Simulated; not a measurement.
# GaC₂ (doublet): correlated methods under varied settings

Aim: run GaC₂ (doublet) at one geometry under a spread of methods and options, and see what each costs and gives.

Method: the settings change from run to run; program: unnamed code, Gaussian basis.

27 further runs of the same task are left out: 2 for a known fault of the program, 7 that didn't finish, 18 set aside as unsound or not needed.

## Step 1: The geometry

The geometry is a PBE0/def2-TZVP stationary point (not a proven minimum). No spin-orbit coupling is included. The filled d shell of Ga may be among the frozen orbitals whatever the setting's name suggests; the logs give the count.

3 atoms, charge 0, spin multiplicity 2.

Atoms are counted from 1 here; the program's logs count them from 0.

Bond lengths: C1–C3 1.237 Å, Ga2–C3 1.967 Å. Angles: C1–C3–Ga2 180.0°.

Coordinates:

```xyz
3
charge 0, multiplicity 2
C     0.0000    0.0000    1.4800
Ga    0.0000    0.0000   -1.7235
C     0.0000    0.0000    0.2434
```

## Step 2: CCSDT on ROHF/6-31G

in.yaml reads:

```yaml
crystal:
  periodic: [false, false, false]
  atoms:
    - {symbol: C, position_ang: [0.000000, 0.000000, 1.480033]}
    - {symbol: Ga, position_ang: [0.000000, 0.000000, -1.723467]}
    - {symbol: C, position_ang: [0.000000, 0.000000, 0.243433]}
basis:
  gaussian: {orbitals: 6-31G, point_charges: [{charge: 0.50, position_ang: [4.041, -0.156, -0.653]}]}
magnetization: {spin_polarized: false, initial_magnetization: 1}
correlation: {method: ccsdt, electrons: outside_noble_gas, diis_vectors: 12}
scf: {omitted_lower_state_checks: [cluster_reference]}
```

Run with:

```
$ dft run in.yaml --threads 1 --pin off --events-out ev --progress --plain --max-ram 2393MiB
```

Standard output, cut to the lines that bear on the results:

```text
Functional definition: HF
  name "HF"
  cite "Fock, Z. Phys. 61, 126 (1930) doi:10.1007/BF01340294"
  parent pbe
[...]
848 factors; integrals over basis functions are off by at most 8.0e-8 eV
[...]
mean field -54381.20022398 eV, -1998.4722473300 hartree, gradient 2.4e-6 eV, S^2 0.750000; 12 other end points of the search recorded, 0 dependent functions left out
16 core orbitals not correlated: weight in the atoms' cores, before any rotation towards them, 0.987 or more for the frozen orbitals, at most 0.006 for the correlated occupied ones
reference -54381.20022398 eV, -1998.4722473300 hartree; 6, 5 occupied and 25, 26 virtual orbitals, 848 factors
second order -5.34439911 eV of doubles, -0.05529993 eV of singles
cycle   1  -5.45318286 eV  change   -5.0e-2 eV  update   1.2e-1
[...]
cycle  23  -6.34910379 eV  change   -8.4e-8 eV  update   1.1e-6
Total energy: -54387.54932778 eV, -1998.7055725909 hartree
Checks for a lower state left out: cluster_reference
```

It took 12 s on 1 thread of Intel Xeon Platinum 8488C, shared host.

From the report: correlation -6.3491 eV; T1 0.057; largest double amplitude 0.09.

## Step 3: MP2 on ROHF/cc-pVDZ

in.yaml reads:

```yaml
crystal:
  periodic: [false, false, false]
  atoms:
    - {symbol: C, position_ang: [0.000000, 0.000000, 1.480033]}
    - {symbol: Ga, position_ang: [0.000000, 0.000000, -1.723467]}
    - {symbol: C, position_ang: [0.000000, 0.000000, 0.243433]}
basis:
  gaussian: {orbitals: cc-pVDZ, fitting: {mean_field: def2-universal-jkfit}}
magnetization: {spin_polarized: false, initial_magnetization: 1}
correlation: {method: mp2, electrons: outside_noble_gas}
output: {forces: true}
```

The command is unchanged.

Standard output, cut to the lines that bear on the results:

```text
Functional definition: HF
  name "HF"
  cite "Fock, Z. Phys. 61, 126 (1930) doi:10.1007/BF01340294"
  parent pbe
[...]
416 factors; integrals over basis functions are off by at most 5.7e-2 eV
[...]
mean field -54389.90292672 eV, -1998.7920657567 hartree, gradient 9.7e-7 eV, S^2 0.750000; 12 other end points of the search recorded, 0 dependent functions left out
[...]
16 core orbitals not correlated: weight in the atoms' cores, before any rotation towards them, 0.995 or more for the frozen orbitals, at most 0.002 for the correlated occupied ones
reference -54389.90292672 eV, -1998.7920657567 hartree; 6, 5 occupied and 33, 34 virtual orbitals, 416 factors
second order -7.23755909 eV of doubles, -0.06806734 eV of singles
[...]
Total energy: -54397.20855316 eV, -1999.0605425763 hartree
Atom 0 at     0.000000     0.000000     1.480033 Å, force     0.000000    -0.000000     2.683080 eV/Å
Atom 1 at     0.000000     0.000000    -1.723467 Å, force    -0.000000    -0.000000    -0.981761 eV/Å
Atom 2 at     0.000000     0.000000     0.243433 Å, force    -0.000000     0.000000    -1.701319 eV/Å
Dipole moment:     0.000000    -0.000000    -0.190615 e Å
```

Wall time 11 s (1 thread of Intel Xeon Platinum 8488C, shared host).

## Step 4: CCSD(T) on UHF/STO-3G

in.yaml reads:

```yaml
crystal:
  periodic: [false, false, false]
  atoms:
    - {symbol: C, position_ang: [0.000000, 0.000000, 1.480033]}
    - {symbol: Ga, position_ang: [0.000000, 0.000000, -1.723467]}
    - {symbol: C, position_ang: [0.000000, 0.000000, 0.243433]}
basis:
  gaussian: {orbitals: STO-3G}
magnetization: {spin_polarized: true, initial_magnetization: 1}
correlation: {method: ccsd_t, electrons: valence, diis_vectors: 2}
scf: {omitted_lower_state_checks: [cluster_reference]}
```

Launched as before.

Standard output, cut to the lines that bear on the results:

```text
Functional definition: HF
  name "HF"
  cite "Fock, Z. Phys. 61, 126 (1930) doi:10.1007/BF01340294"
  parent pbe
[...]
310 factors; integrals over basis functions are off by at most 3.9e-5 eV
[...]
mean field -53759.47637502 eV, -1975.6243173002 hartree, gradient 4.7e-8 eV, S^2 2.393990; 27 other end points of the search recorded, 0 dependent functions left out
11 core orbitals not correlated: weight in the atoms' cores, before any rotation towards them, 0.999 or more for the frozen orbitals, at most 0.000 for the correlated occupied ones
reference -53759.47637502 eV, -1975.6243173002 hartree; 11, 10 occupied and 6, 7 virtual orbitals, 310 factors
second order -2.63181236 eV of doubles, -0.00000000 eV of singles
cycle   1  -3.01015759 eV  change   -3.8e-1 eV  update   1.1e-1
[...]
cycle 138  -4.16578953 eV  change   -1.5e-5 eV  update   1.5e-5
perturbative correction -0.07249734 eV, -0.0026642282 hartree
Total energy: -53763.71466190 eV, -1975.7800714700 hartree
Checks for a lower state left out: cluster_reference
```

It took 6 s on 1 thread of Intel Xeon Platinum 8488C, shared host.

From the report: ⟨S²⟩ of the determinant 2.394 (pure doublet: 0.75); correlation -4.2383 eV; T1 0.054; largest double amplitude 0.15. The determinant is far from a pure spin state, so its energy mixes those of several spin states (harmless only where they are near-degenerate, as at dissociation).

## Step 5: BCCD(T) on UHF/cc-pVDZ

in.yaml reads:

```yaml
crystal:
  periodic: [false, false, false]
  atoms:
    - {symbol: C, position_ang: [0.000000, 0.000000, 1.480033]}
    - {symbol: Ga, position_ang: [0.000000, 0.000000, -1.723467]}
    - {symbol: C, position_ang: [0.000000, 0.000000, 0.243433]}
basis:
  gaussian: {orbitals: cc-pVDZ}
magnetization: {spin_polarized: true, initial_magnetization: 1}
correlation: {method: bccd_t, electrons: outside_noble_gas, diis_vectors: 1}
scf: {lower_state_search: light}
```

Same command.

Standard output, cut to the lines that bear on the results:

```text
Functional definition: HF
  name "HF"
  cite "Fock, Z. Phys. 61, 126 (1930) doi:10.1007/BF01340294"
  parent pbe
[...]
592 factors; integrals over basis functions are off by at most 4.4e-4 eV
[...]
mean field -54390.39500787 eV, -1998.8101494054 hartree, gradient 1.9e-6 eV, S^2 1.233823; 19 other end points of the search recorded, 0 dependent functions left out
determinant -54390.39500787 eV, -1998.8101494054 hartree, with singles and doubles -54397.91751014 eV, -1999.0865962648 hartree
determinant -54389.97902306 eV, -1998.7948622454 hartree, with singles and doubles -54397.38478569 eV, -1999.0670190024 hartree
determinant -54389.92652637 eV, -1998.7929330279 hartree, with singles and doubles -54397.14404941 eV, -1999.0581721072 hartree
determinant -54389.92208299 eV, -1998.7927697365 hartree, with singles and doubles -54397.76624747 eV, -1999.0810374641 hartree
[...]
determinant -54389.92208299 eV, -1998.7927697365 hartree, with singles and doubles -54397.91972803 eV, -1999.0866777709 hartree
determinant -54389.12757535 eV, -1998.7635721192 hartree, with singles and doubles -54397.62716599 eV, -1999.0759263140 hartree
determinant -54389.10329731 eV, -1998.7626799178 hartree, with singles and doubles -54397.74692824 eV, -1999.0803274957 hartree
16 core orbitals not correlated: weight in the atoms' cores, before any rotation towards them, 0.994 or more for the frozen orbitals, at most 0.004 for the correlated occupied ones
reference -54390.39500787 eV, -1998.8101494054 hartree; 6, 5 occupied and 33, 34 virtual orbitals, 592 factors
second order -6.17766164 eV of doubles, -0.00000000 eV of singles
cycle   1  -7.48325513 eV  change    7.0e-2 eV  update   5.3e-2
[...]
cycle  52  -7.49122134 eV  change    1.3e-6 eV  update   3.6e-6
perturbative correction -0.51732996 eV, -0.0190115253 hartree
Total energy: -54398.40355917 eV, -1999.1044582372 hartree
```

Wall time 27 s (1 thread of Intel Xeon Platinum 8488C, shared host).

From the report: ⟨S²⟩ of the determinant 1.234 (pure doublet: 0.75); correlation -8.0086 eV; largest double amplitude 0.08.

## Step 6: BCCD(T) on UHF/cc-pVDZ

in.yaml, as its differences from that of step 5:

```diff
@@ -9,3 +9,3 @@
 magnetization: {spin_polarized: true, initial_magnetization: 1}
-correlation: {method: bccd_t, electrons: outside_noble_gas, diis_vectors: 1}
-scf: {lower_state_search: light}
+correlation: {method: bccd_t, electrons: valence}
+output: {forces: true}
```

Same command.

Standard output, cut to the lines that bear on the results:

```text
Functional definition: HF
  name "HF"
  cite "Fock, Z. Phys. 61, 126 (1930) doi:10.1007/BF01340294"
  parent pbe
[...]
592 factors; integrals over basis functions are off by at most 4.4e-4 eV
[...]
mean field -54390.39500787 eV, -1998.8101494054 hartree, gradient 1.9e-6 eV, S^2 1.233823; 19 other end points of the search recorded, 0 dependent functions left out
determinant -54390.39500787 eV, -1998.8101494054 hartree, with singles and doubles -54398.42407129 eV, -1999.1052120438 hartree
determinant -54389.97902306 eV, -1998.7948622454 hartree, with singles and doubles -54397.89150178 eV, -1999.0856404754 hartree
determinant -54389.92652637 eV, -1998.7929330279 hartree, with singles and doubles -54397.65043489 eV, -1999.0767814306 hartree
determinant -54389.92208299 eV, -1998.7927697365 hartree, with singles and doubles -54398.27211131 eV, -1999.0996276177 hartree
[...]
11 core orbitals not correlated: weight in the atoms' cores, before any rotation towards them, 1.000 or more for the frozen orbitals, at most 0.000 for the correlated occupied ones
reference -54390.39500787 eV, -1998.8101494054 hartree; 11, 10 occupied and 33, 34 virtual orbitals, 592 factors
second order -6.67027931 eV of doubles, -0.00000000 eV of singles
cycle   1  -7.98414675 eV  change    7.5e-2 eV  update   5.3e-2
[...]
cycle  21  -7.99281351 eV  change    5.5e-8 eV  update   1.2e-7
perturbative correction -0.56422891 eV, -0.0207350298 hartree
[...]
Total energy: -54398.95205029 eV, -1999.1246149140 hartree
Atom 0 at     0.000000     0.000000     1.480033 Å, force     0.000000     0.000000     2.979800 eV/Å
Atom 1 at     0.000000     0.000000    -1.723467 Å, force    -0.000000    -0.000000    -0.433153 eV/Å
Atom 2 at     0.000000     0.000000     0.243433 Å, force    -0.000000     0.000000    -2.546646 eV/Å
Dipole moment:     0.000000    -0.000000    -0.422587 e Å
```

Wall time 49 s (1 thread of Intel Xeon Platinum 8488C, shared host); peak memory 0.32 GiB.

From the report: ⟨S²⟩ of the determinant 1.234 (pure doublet: 0.75); correlation -8.5570 eV; largest double amplitude 0.08.

## Step 7: The runs in one table

Where basis and cores are those of an earlier RCCSDT(Q)/cc-pVDZ run (-54398.4913 eV), and the state is the same kind, the miss against it is given.

```tsv
level	correlated	functions	energy (eV)	from RCCSDT(Q) (meV)	time
CCSDT on ROHF/6-31G (beside a point charge)	outside noble gas	47	-54387.5493		12 s
MP2 on ROHF/cc-pVDZ	outside noble gas	55	-54397.2086	1282.8	11 s
CCSD(T) on UHF/STO-3G	valence	28	-53763.7147		6 s
BCCD(T) on UHF/cc-pVDZ	outside noble gas	55	-54398.4036	87.8	27 s
BCCD(T) on UHF/cc-pVDZ	valence	55	-54398.9521		49 s
```

## Step 8: Summary of results

```
quantity                         value
    runs                             5
quickest    CCSD(T) on UHF/STO-3G, 6 s
 slowest  BCCD(T) on UHF/cc-pVDZ, 49 s
```

**Reading.** Total energies in different bases, with other cores or another treatment of relativity can't be set against each other. BCCD(T) on UHF/cc-pVDZ took 8 times as long as CCSD(T) on UHF/STO-3G; the jobs differ in more than the method. Among the correlated runs with a miss given, it spans +88 to +1283 meV.
